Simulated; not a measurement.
# GaBGeH (doublet): one geometry, many settings, part 2 of 2

Gaussian basis; the settings change from run to run.

## 6. CCSDT on ROHF/STO-3G

The input, in.yaml:

```yaml
crystal:
  periodic: [false, false, false]
  atoms:
    - {symbol: B, position_ang: [0.000000, -1.370482, 0.096984]}
    - {symbol: Ge, position_ang: [0.000000, 0.130907, 1.251342]}
    - {symbol: Ga, position_ang: [0.000000, 0.065420, -1.279968]}
    - {symbol: H, position_ang: [0.000000, 0.739999, -2.681488]}
basis:
  gaussian: {orbitals: STO-3G}
magnetization: {spin_polarized: false, initial_magnetization: 1}
correlation: {method: ccsdt, electrons: valence}
```

Launch:

```bash
$ dft run in.yaml --threads 1 --pin off --events-out ev --progress --plain --max-ram 2393MiB
```

Standard output:

```text
Functional definition: HF
  name "HF"
  cite "Fock, Z. Phys. 61, 126 (1930) doi:10.1007/BF01340294"
  parent pbe
  exchange = exact_x
  correlation = 0
585 factors; integrals over basis functions are off by at most 3.5e-8 eV
mean field evaluation 1: about -108229.6087 eV, gradient 1.3e1 eV
mean field evaluation 2: about -108229.6276 eV, gradient 1.3e1 eV
mean field evaluation 4: about -108230.7285 eV, gradient 3.6e0 eV
mean field evaluation 8: about -108230.9185 eV, gradient 3.7e-1 eV
mean field evaluation 16: about -108229.5933 eV, gradient 1.3e1 eV
mean field evaluation 32: about -108230.9284 eV, gradient 2.5e-3 eV
mean field evaluation 64: about -108234.5506 eV, gradient 6.9e-1 eV
mean field evaluation 96: about -108230.9284 eV, gradient 1.3e-5 eV
mean field evaluation 128: about -108221.8022 eV, gradient 2.8e1 eV
mean field evaluation 160: about -108230.9284 eV, gradient 1.1e-2 eV
mean field evaluation 192: about -108234.6257 eV, gradient 2.0e-2 eV
mean field evaluation 224: about -108225.2970 eV, gradient 2.3e1 eV
mean field evaluation 256: about -108221.5191 eV, gradient 5.5e0 eV
mean field evaluation 288: about -108216.4359 eV, gradient 2.0e1 eV
mean field evaluation 320: about -108215.8615 eV, gradient 3.8e0 eV
mean field evaluation 352: about -108230.7750 eV, gradient 1.0e1 eV
mean field evaluation 384: about -108227.4975 eV, gradient 1.3e1 eV
mean field evaluation 416: about -108230.7680 eV, gradient 2.5e0 eV
mean field evaluation 448: about -108197.6130 eV, gradient 1.1e2 eV
mean field evaluation 480: about -108222.2633 eV, gradient 7.5e-1 eV
mean field evaluation 512: about -108226.3822 eV, gradient 2.5e0 eV
mean field evaluation 544: about -108215.8613 eV, gradient 1.2e0 eV
mean field evaluation 576: about -108227.2115 eV, gradient 4.0e-2 eV
mean field -108234.62699125 eV, -3977.5491778635 hartree, gradient 1.1e-6 eV, S^2 0.750000; 18 other end points of the search recorded, 0 dependent functions left out
mean field evaluation 608: about -108234.9899 eV, gradient 1.0e-2 eV
mean field evaluation 640: about -108234.9921 eV, gradient 1.4e-2 eV
mean field evaluation 672: about -108231.2165 eV, gradient 1.1e0 eV
mean field evaluation 704: about -108233.9939 eV, gradient 7.8e-1 eV
mean field evaluation 736: about -108231.0504 eV, gradient 1.5e-1 eV
mean field evaluation 768: about -108231.0905 eV, gradient 1.4e-2 eV
mean field evaluation 800: about -108234.9906 eV, gradient 5.2e-2 eV
mean field evaluation 832: about -108234.9394 eV, gradient 1.0e0 eV
mean field evaluation 864: about -108233.7388 eV, gradient 2.3e0 eV
mean field evaluation 896: about -108234.8615 eV, gradient 1.4e0 eV
mean field evaluation 928: about -108235.1471 eV, gradient 6.7e-2 eV
determinant -108234.62699125 eV, -3977.5491778635 hartree, with singles and doubles -108239.34712872 eV, -3977.7226397158 hartree
determinant -108234.62416335 eV, -3977.5490739399 hartree, with singles and doubles -108239.34084368 eV, -3977.7224087450 hartree
determinant -108230.92835434 eV, -3977.4132554637 hartree, with singles and doubles -108236.79118057 eV, -3977.6287103539 hartree
determinant -108230.75375619 eV, -3977.4068391001 hartree, with singles and doubles -108235.95849083 eV, -3977.5981095704 hartree
determinant -108227.89274110 eV, -3977.3016987348 hartree, with singles and doubles -108232.69754652 eV, -3977.4782720773 hartree
determinant -108227.23128620 eV, -3977.2773907157 hartree, with singles and doubles -108233.84974764 eV, -3977.5206146875 hartree
determinant -108234.62699125 eV, -3977.5491778635 hartree, with singles and doubles -108239.35537544 eV, -3977.7229427774 hartree
determinant -108234.62416335 eV, -3977.5490739399 hartree, with singles and doubles -108239.34622259 eV, -3977.7226064163 hartree
mean field evaluation 960: about -108234.6099 eV, gradient 2.1e-2 eV
unrestricted determinant -108235.14770527 eV, -3977.5683137505 hartree, S^2 1.7873
19 core orbitals not correlated: weight in the atoms' cores, before any rotation towards them, 0.999 or more for the frozen orbitals, at most 0.001 for the correlated occupied ones
reference -108234.62699125 eV, -3977.5491778635 hartree; 16, 15 occupied and 7, 8 virtual orbitals, 585 factors
second order -4.14576729 eV of doubles, -0.00234114 eV of singles
cycle   1  -4.21129850 eV  change   -6.3e-2 eV  update   1.5e-1
cycle   2  -4.62110362 eV  change   -4.1e-1 eV  update   9.9e-2
cycle   3  -5.02820356 eV  change   -4.1e-1 eV  update   4.2e-2
cycle   4  -5.03440881 eV  change   -6.2e-3 eV  update   1.9e-2
cycle   5  -5.03380993 eV  change    6.0e-4 eV  update   1.4e-2
cycle   6  -5.04351216 eV  change   -9.7e-3 eV  update   1.2e-2
cycle   7  -5.05247021 eV  change   -9.0e-3 eV  update   5.8e-3
cycle   8  -5.05413978 eV  change   -1.7e-3 eV  update   7.5e-3
cycle   9  -5.05377081 eV  change    3.7e-4 eV  update   6.8e-3
cycle  10  -5.05574795 eV  change   -2.0e-3 eV  update   4.3e-3
cycle  11  -5.05602373 eV  change   -2.8e-4 eV  update   3.4e-3
cycle  12  -5.05633358 eV  change   -3.1e-4 eV  update   2.9e-3
cycle  13  -5.05710357 eV  change   -7.7e-4 eV  update   3.2e-3
cycle  14  -5.05758364 eV  change   -4.8e-4 eV  update   1.8e-3
cycle  15  -5.05798200 eV  change   -4.0e-4 eV  update   1.0e-3
cycle  16  -5.05809623 eV  change   -1.1e-4 eV  update   9.0e-4
cycle  17  -5.05818967 eV  change   -9.3e-5 eV  update   8.6e-4
cycle  18  -5.05832020 eV  change   -1.3e-4 eV  update   9.0e-4
cycle  19  -5.05832809 eV  change   -7.9e-6 eV  update   9.5e-4
cycle  20  -5.05841412 eV  change   -8.6e-5 eV  update   8.3e-4
cycle  21  -5.05856900 eV  change   -1.5e-4 eV  update   6.3e-4
cycle  22  -5.05866748 eV  change   -9.8e-5 eV  update   5.4e-4
cycle  23  -5.05871382 eV  change   -4.6e-5 eV  update   4.9e-4
cycle  24  -5.05879281 eV  change   -7.9e-5 eV  update   4.9e-4
cycle  25  -5.05885429 eV  change   -6.1e-5 eV  update   4.0e-4
cycle  26  -5.05885665 eV  change   -2.4e-6 eV  update   3.9e-4
cycle  27  -5.05888174 eV  change   -2.5e-5 eV  update   3.9e-4
cycle  28  -5.05894130 eV  change   -6.0e-5 eV  update   3.8e-4
cycle  29  -5.05893826 eV  change    3.0e-6 eV  update   4.3e-4
cycle  30  -5.05894156 eV  change   -3.3e-6 eV  update   4.5e-4
cycle  31  -5.05897445 eV  change   -3.3e-5 eV  update   3.8e-4
cycle  32  -5.05900917 eV  change   -3.5e-5 eV  update   3.7e-4
cycle  33  -5.05902785 eV  change   -1.9e-5 eV  update   4.0e-4
cycle  34  -5.05912286 eV  change   -9.5e-5 eV  update   3.6e-4
cycle  35  -5.05925296 eV  change   -1.3e-4 eV  update   3.4e-4
cycle  36  -5.05935146 eV  change   -9.8e-5 eV  update   3.9e-4
cycle  37  -5.05947060 eV  change   -1.2e-4 eV  update   3.7e-4
cycle  38  -5.05963718 eV  change   -1.7e-4 eV  update   3.3e-4
cycle  39  -5.05971902 eV  change   -8.2e-5 eV  update   4.6e-4
cycle  40  -5.05981938 eV  change   -1.0e-4 eV  update   6.1e-4
cycle  41  -5.05998246 eV  change   -1.6e-4 eV  update   3.8e-4
cycle  42  -5.06015575 eV  change   -1.7e-4 eV  update   3.4e-4
cycle  43  -5.06030847 eV  change   -1.5e-4 eV  update   3.2e-4
cycle  44  -5.06055937 eV  change   -2.5e-4 eV  update   3.0e-4
cycle  45  -5.06071199 eV  change   -1.5e-4 eV  update   2.5e-4
cycle  46  -5.06077299 eV  change   -6.1e-5 eV  update   2.8e-4
cycle  47  -5.06080539 eV  change   -3.2e-5 eV  update   2.2e-4
cycle  48  -5.06083633 eV  change   -3.1e-5 eV  update   1.7e-4
cycle  49  -5.06083821 eV  change   -1.9e-6 eV  update   2.1e-4
cycle  50  -5.06084425 eV  change   -6.0e-6 eV  update   1.9e-4
cycle  51  -5.06088446 eV  change   -4.0e-5 eV  update   1.7e-4
cycle  52  -5.06093385 eV  change   -4.9e-5 eV  update   1.6e-4
cycle  53  -5.06095931 eV  change   -2.5e-5 eV  update   1.3e-4
cycle  54  -5.06101730 eV  change   -5.8e-5 eV  update   1.4e-4
cycle  55  -5.06104489 eV  change   -2.8e-5 eV  update   1.5e-4
cycle  56  -5.06104797 eV  change   -3.1e-6 eV  update   1.5e-4
cycle  57  -5.06105348 eV  change   -5.5e-6 eV  update   1.5e-4
cycle  58  -5.06106738 eV  change   -1.4e-5 eV  update   1.3e-4
cycle  59  -5.06107504 eV  change   -7.7e-6 eV  update   1.2e-4
cycle  60  -5.06109392 eV  change   -1.9e-5 eV  update   1.3e-4
cycle  61  -5.06113060 eV  change   -3.7e-5 eV  update   1.3e-4
cycle  62  -5.06117334 eV  change   -4.3e-5 eV  update   1.4e-4
cycle  63  -5.06118212 eV  change   -8.8e-6 eV  update   9.3e-5
cycle  64  -5.06120272 eV  change   -2.1e-5 eV  update   8.5e-5
cycle  65  -5.06122016 eV  change   -1.7e-5 eV  update   1.0e-4
cycle  66  -5.06121908 eV  change    1.1e-6 eV  update   1.4e-4
cycle  67  -5.06123189 eV  change   -1.3e-5 eV  update   1.2e-4
cycle  68  -5.06124852 eV  change   -1.7e-5 eV  update   9.1e-5
cycle  69  -5.06126492 eV  change   -1.6e-5 eV  update   7.0e-5
cycle  70  -5.06128241 eV  change   -1.7e-5 eV  update   8.1e-5
cycle  71  -5.06129736 eV  change   -1.5e-5 eV  update   6.9e-5
cycle  72  -5.06130954 eV  change   -1.2e-5 eV  update   7.1e-5
cycle  73  -5.06130655 eV  change    3.0e-6 eV  update   5.3e-5
cycle  74  -5.06130575 eV  change    8.0e-7 eV  update   5.1e-5
cycle  75  -5.06130789 eV  change   -2.1e-6 eV  update   5.2e-5
cycle  76  -5.06130428 eV  change    3.6e-6 eV  update   6.6e-5
cycle  77  -5.06130633 eV  change   -2.0e-6 eV  update   6.8e-5
cycle  78  -5.06131156 eV  change   -5.2e-6 eV  update   5.5e-5
cycle  79  -5.06131487 eV  change   -3.3e-6 eV  update   4.9e-5
cycle  80  -5.06131256 eV  change    2.3e-6 eV  update   5.0e-5
cycle  81  -5.06130885 eV  change    3.7e-6 eV  update   4.8e-5
cycle  82  -5.06130408 eV  change    4.8e-6 eV  update   5.5e-5
cycle  83  -5.06128880 eV  change    1.5e-5 eV  update   4.5e-5
cycle  84  -5.06127693 eV  change    1.2e-5 eV  update   4.4e-5
cycle  85  -5.06126782 eV  change    9.1e-6 eV  update   4.2e-5
cycle  86  -5.06125240 eV  change    1.5e-5 eV  update   5.1e-5
cycle  87  -5.06123593 eV  change    1.6e-5 eV  update   8.0e-5
cycle  88  -5.06122327 eV  change    1.3e-5 eV  update   5.8e-5
cycle  89  -5.06121216 eV  change    1.1e-5 eV  update   4.8e-5
cycle  90  -5.06119517 eV  change    1.7e-5 eV  update   3.9e-5
cycle  91  -5.06117596 eV  change    1.9e-5 eV  update   3.7e-5
cycle  92  -5.06115724 eV  change    1.9e-5 eV  update   4.4e-5
cycle  93  -5.06113695 eV  change    2.0e-5 eV  update   4.0e-5
cycle  94  -5.06112202 eV  change    1.5e-5 eV  update   3.3e-5
cycle  95  -5.06111368 eV  change    8.3e-6 eV  update   2.9e-5
cycle  96  -5.06110355 eV  change    1.0e-5 eV  update   3.1e-5
cycle  97  -5.06109350 eV  change    1.0e-5 eV  update   4.5e-5
cycle  98  -5.06108572 eV  change    7.8e-6 eV  update   3.6e-5
cycle  99  -5.06107924 eV  change    6.5e-6 eV  update   3.4e-5
cycle 100  -5.06106945 eV  change    9.8e-6 eV  update   2.8e-5
cycle 101  -5.06105856 eV  change    1.1e-5 eV  update   2.4e-5
cycle 102  -5.06104725 eV  change    1.1e-5 eV  update   2.7e-5
cycle 103  -5.06103196 eV  change    1.5e-5 eV  update   2.9e-5
cycle 104  -5.06101604 eV  change    1.6e-5 eV  update   2.9e-5
cycle 105  -5.06100609 eV  change    9.9e-6 eV  update   2.3e-5
cycle 106  -5.06099813 eV  change    8.0e-6 eV  update   2.6e-5
cycle 107  -5.06099016 eV  change    8.0e-6 eV  update   3.1e-5
cycle 108  -5.06098522 eV  change    4.9e-6 eV  update   2.7e-5
cycle 109  -5.06098180 eV  change    3.4e-6 eV  update   3.0e-5
cycle 110  -5.06097698 eV  change    4.8e-6 eV  update   2.4e-5
cycle 111  -5.06097154 eV  change    5.4e-6 eV  update   1.6e-5
cycle 112  -5.06096803 eV  change    3.5e-6 eV  update   1.8e-5
cycle 113  -5.06096151 eV  change    6.5e-6 eV  update   2.3e-5
cycle 114  -5.06095404 eV  change    7.5e-6 eV  update   2.2e-5
cycle 115  -5.06095164 eV  change    2.4e-6 eV  update   1.5e-5
cycle 116  -5.06095063 eV  change    1.0e-6 eV  update   1.6e-5
cycle 117  -5.06095045 eV  change    1.8e-7 eV  update   1.6e-5
cycle 118  -5.06095216 eV  change   -1.7e-6 eV  update   1.5e-5
cycle 119  -5.06095449 eV  change   -2.3e-6 eV  update   1.6e-5
cycle 120  -5.06095629 eV  change   -1.8e-6 eV  update   1.4e-5
cycle 121  -5.06095656 eV  change   -2.7e-7 eV  update   1.2e-5
cycle 122  -5.06095749 eV  change   -9.3e-7 eV  update   1.2e-5
cycle 123  -5.06095697 eV  change    5.3e-7 eV  update   1.4e-5
cycle 124  -5.06095531 eV  change    1.7e-6 eV  update   1.3e-5
cycle 125  -5.06095485 eV  change    4.6e-7 eV  update   1.2e-5
cycle 126  -5.06095490 eV  change   -4.7e-8 eV  update   1.2e-5
cycle 127  -5.06095522 eV  change   -3.2e-7 eV  update   1.2e-5
cycle 128  -5.06095656 eV  change   -1.3e-6 eV  update   1.2e-5
cycle 129  -5.06095862 eV  change   -2.1e-6 eV  update   1.2e-5
cycle 130  -5.06096105 eV  change   -2.4e-6 eV  update   1.2e-5
cycle 131  -5.06096201 eV  change   -9.6e-7 eV  update   1.1e-5
cycle 132  -5.06096327 eV  change   -1.3e-6 eV  update   1.2e-5
cycle 133  -5.06096366 eV  change   -4.0e-7 eV  update   1.2e-5
cycle 134  -5.06096288 eV  change    7.8e-7 eV  update   1.1e-5
cycle 135  -5.06096231 eV  change    5.7e-7 eV  update   1.1e-5
cycle 136  -5.06096239 eV  change   -8.4e-8 eV  update   1.1e-5
cycle 137  -5.06096293 eV  change   -5.4e-7 eV  update   1.1e-5
cycle 138  -5.06096383 eV  change   -9.0e-7 eV  update   1.1e-5
cycle 139  -5.06096562 eV  change   -1.8e-6 eV  update   1.1e-5
cycle 140  -5.06096869 eV  change   -3.1e-6 eV  update   1.1e-5
cycle 141  -5.06097033 eV  change   -1.6e-6 eV  update   1.1e-5
cycle 142  -5.06097210 eV  change   -1.8e-6 eV  update   1.1e-5
cycle 143  -5.06097339 eV  change   -1.3e-6 eV  update   1.1e-5
cycle 144  -5.06097424 eV  change   -8.5e-7 eV  update   1.0e-5
cycle 145  -5.06097401 eV  change    2.4e-7 eV  update   9.9e-6
cycle 146  -5.06097456 eV  change   -5.5e-7 eV  update   1.0e-5
cycle 147  -5.06097564 eV  change   -1.1e-6 eV  update   1.0e-5
cycle 148  -5.06097667 eV  change   -1.0e-6 eV  update   9.7e-6
cycle 149  -5.06097906 eV  change   -2.4e-6 eV  update   1.0e-5
cycle 150  -5.06098394 eV  change   -4.9e-6 eV  update   1.1e-5
cycle 151  -5.06098818 eV  change   -4.2e-6 eV  update   1.1e-5
cycle 152  -5.06099238 eV  change   -4.2e-6 eV  update   1.2e-5
cycle 153  -5.06099611 eV  change   -3.7e-6 eV  update   1.1e-5
cycle 154  -5.06099923 eV  change   -3.1e-6 eV  update   9.1e-6
cycle 155  -5.06100108 eV  change   -1.8e-6 eV  update   8.7e-6
cycle 156  -5.06100257 eV  change   -1.5e-6 eV  update   9.7e-6
cycle 157  -5.06100485 eV  change   -2.3e-6 eV  update   9.8e-6
cycle 158  -5.06100696 eV  change   -2.1e-6 eV  update   9.5e-6
cycle 159  -5.06100977 eV  change   -2.8e-6 eV  update   9.6e-6
cycle 160  -5.06101482 eV  change   -5.0e-6 eV  update   8.8e-6
cycle 161  -5.06102077 eV  change   -6.0e-6 eV  update   9.0e-6
cycle 162  -5.06102557 eV  change   -4.8e-6 eV  update   9.7e-6
cycle 163  -5.06102952 eV  change   -4.0e-6 eV  update   1.1e-5
cycle 164  -5.06103268 eV  change   -3.2e-6 eV  update   7.2e-6
cycle 165  -5.06103417 eV  change   -1.5e-6 eV  update   7.0e-6
cycle 166  -5.06103471 eV  change   -5.4e-7 eV  update   7.5e-6
cycle 167  -5.06103611 eV  change   -1.4e-6 eV  update   8.2e-6
cycle 168  -5.06103709 eV  change   -9.8e-7 eV  update   9.4e-6
cycle 169  -5.06103838 eV  change   -1.3e-6 eV  update   7.5e-6
cycle 170  -5.06104051 eV  change   -2.1e-6 eV  update   6.3e-6
cycle 171  -5.06104368 eV  change   -3.2e-6 eV  update   6.3e-6
cycle 172  -5.06104594 eV  change   -2.3e-6 eV  update   7.5e-6
cycle 173  -5.06104763 eV  change   -1.7e-6 eV  update   7.8e-6
cycle 174  -5.06104882 eV  change   -1.2e-6 eV  update   5.7e-6
cycle 175  -5.06104921 eV  change   -3.8e-7 eV  update   5.4e-6
cycle 176  -5.06104872 eV  change    4.8e-7 eV  update   5.2e-6
cycle 177  -5.06104855 eV  change    1.7e-7 eV  update   5.1e-6
cycle 178  -5.06104838 eV  change    1.7e-7 eV  update   7.1e-6
cycle 179  -5.06104818 eV  change    2.0e-7 eV  update   5.4e-6
cycle 180  -5.06104817 eV  change    1.6e-8 eV  update   4.5e-6
cycle 181  -5.06104885 eV  change   -6.9e-7 eV  update   4.5e-6
cycle 182  -5.06104904 eV  change   -1.8e-7 eV  update   5.5e-6
cycle 183  -5.06104901 eV  change    2.8e-8 eV  update   5.3e-6
cycle 184  -5.06104902 eV  change   -1.4e-8 eV  update   4.6e-6
cycle 185  -5.06104898 eV  change    4.2e-8 eV  update   4.3e-6
cycle 186  -5.06104853 eV  change    4.5e-7 eV  update   4.1e-6
cycle 187  -5.06104817 eV  change    3.6e-7 eV  update   4.0e-6
cycle 188  -5.06104782 eV  change    3.5e-7 eV  update   4.5e-6
cycle 189  -5.06104737 eV  change    4.5e-7 eV  update   4.1e-6
cycle 190  -5.06104686 eV  change    5.1e-7 eV  update   3.9e-6
cycle 191  -5.06104643 eV  change    4.4e-7 eV  update   3.9e-6
cycle 192  -5.06104585 eV  change    5.7e-7 eV  update   4.4e-6
cycle 193  -5.06104520 eV  change    6.6e-7 eV  update   4.6e-6
cycle 194  -5.06104457 eV  change    6.2e-7 eV  update   4.3e-6
cycle 195  -5.06104408 eV  change    4.9e-7 eV  update   4.0e-6
cycle 196  -5.06104330 eV  change    7.8e-7 eV  update   3.6e-6
cycle 197  -5.06104246 eV  change    8.5e-7 eV  update   3.6e-6
cycle 198  -5.06104169 eV  change    7.6e-7 eV  update   4.2e-6
cycle 199  -5.06104069 eV  change    1.0e-6 eV  update   4.4e-6
cycle 200  -5.06103937 eV  change    1.3e-6 eV  update   3.5e-6
cycle 201  -5.06103817 eV  change    1.2e-6 eV  update   3.4e-6
cycle 202  -5.06103668 eV  change    1.5e-6 eV  update   4.4e-6
cycle 203  -5.06103521 eV  change    1.5e-6 eV  update   4.5e-6
cycle 204  -5.06103422 eV  change    9.9e-7 eV  update   3.7e-6
cycle 205  -5.06103363 eV  change    5.8e-7 eV  update   3.2e-6
cycle 206  -5.06103319 eV  change    4.5e-7 eV  update   3.0e-6
cycle 207  -5.06103175 eV  change    1.4e-6 eV  update   2.9e-6
cycle 208  -5.06103094 eV  change    8.1e-7 eV  update   3.4e-6
cycle 209  -5.06103019 eV  change    7.5e-7 eV  update   3.6e-6
cycle 210  -5.06102863 eV  change    1.6e-6 eV  update   3.1e-6
cycle 211  -5.06102720 eV  change    1.4e-6 eV  update   2.9e-6
cycle 212  -5.06102515 eV  change    2.0e-6 eV  update   3.9e-6
cycle 213  -5.06102335 eV  change    1.8e-6 eV  update   4.5e-6
cycle 214  -5.06102209 eV  change    1.3e-6 eV  update   2.8e-6
Total energy: -108239.68801334 eV, -3977.7351669947 hartree
```

Wall time 2.6 min (1 thread of Arm Neoverse N1, shared host).

From the report: correlation -5.0610 eV; T1 0.031; largest double amplitude 0.16.

## 7. All runs side by side

```
                  level         correlated  functions   energy (eV)     time
BCCD(T) on ROHF/cc-pVDZ  outside noble gas         73  -109497.4210     52 s
   CCSD on ROHF/cc-pVDZ  outside noble gas         73  -109496.9475     59 s
      HF (ROHF)/cc-pVDZ                            73  -109490.2045     12 s
      MP2 on UHF/STO-3G            valence         42  -108237.8106    7.5 s
   CCSDT on ROHF/STO-3G            valence         42  -108239.6880  2.6 min
```

## 8. Results

The summary covers parts 1 to 2.

| quantity | value |
| --- | --- |
| runs | 5 |
| quickest | MP2 on UHF/STO-3G, 7.5 s |
| slowest | CCSDT on ROHF/STO-3G, 2.6 min |

In words: Total energies in different bases, with other cores or another treatment of relativity can't be set against each other. «valence» and «outside noble gas» are the program's key words; the logs give how many orbitals each freezes, and for Ga to Kr the 3d shell needn't follow the word's plain sense. CCSDT on ROHF/STO-3G took 21 times as long as MP2 on UHF/STO-3G; the jobs differ in more than the method.
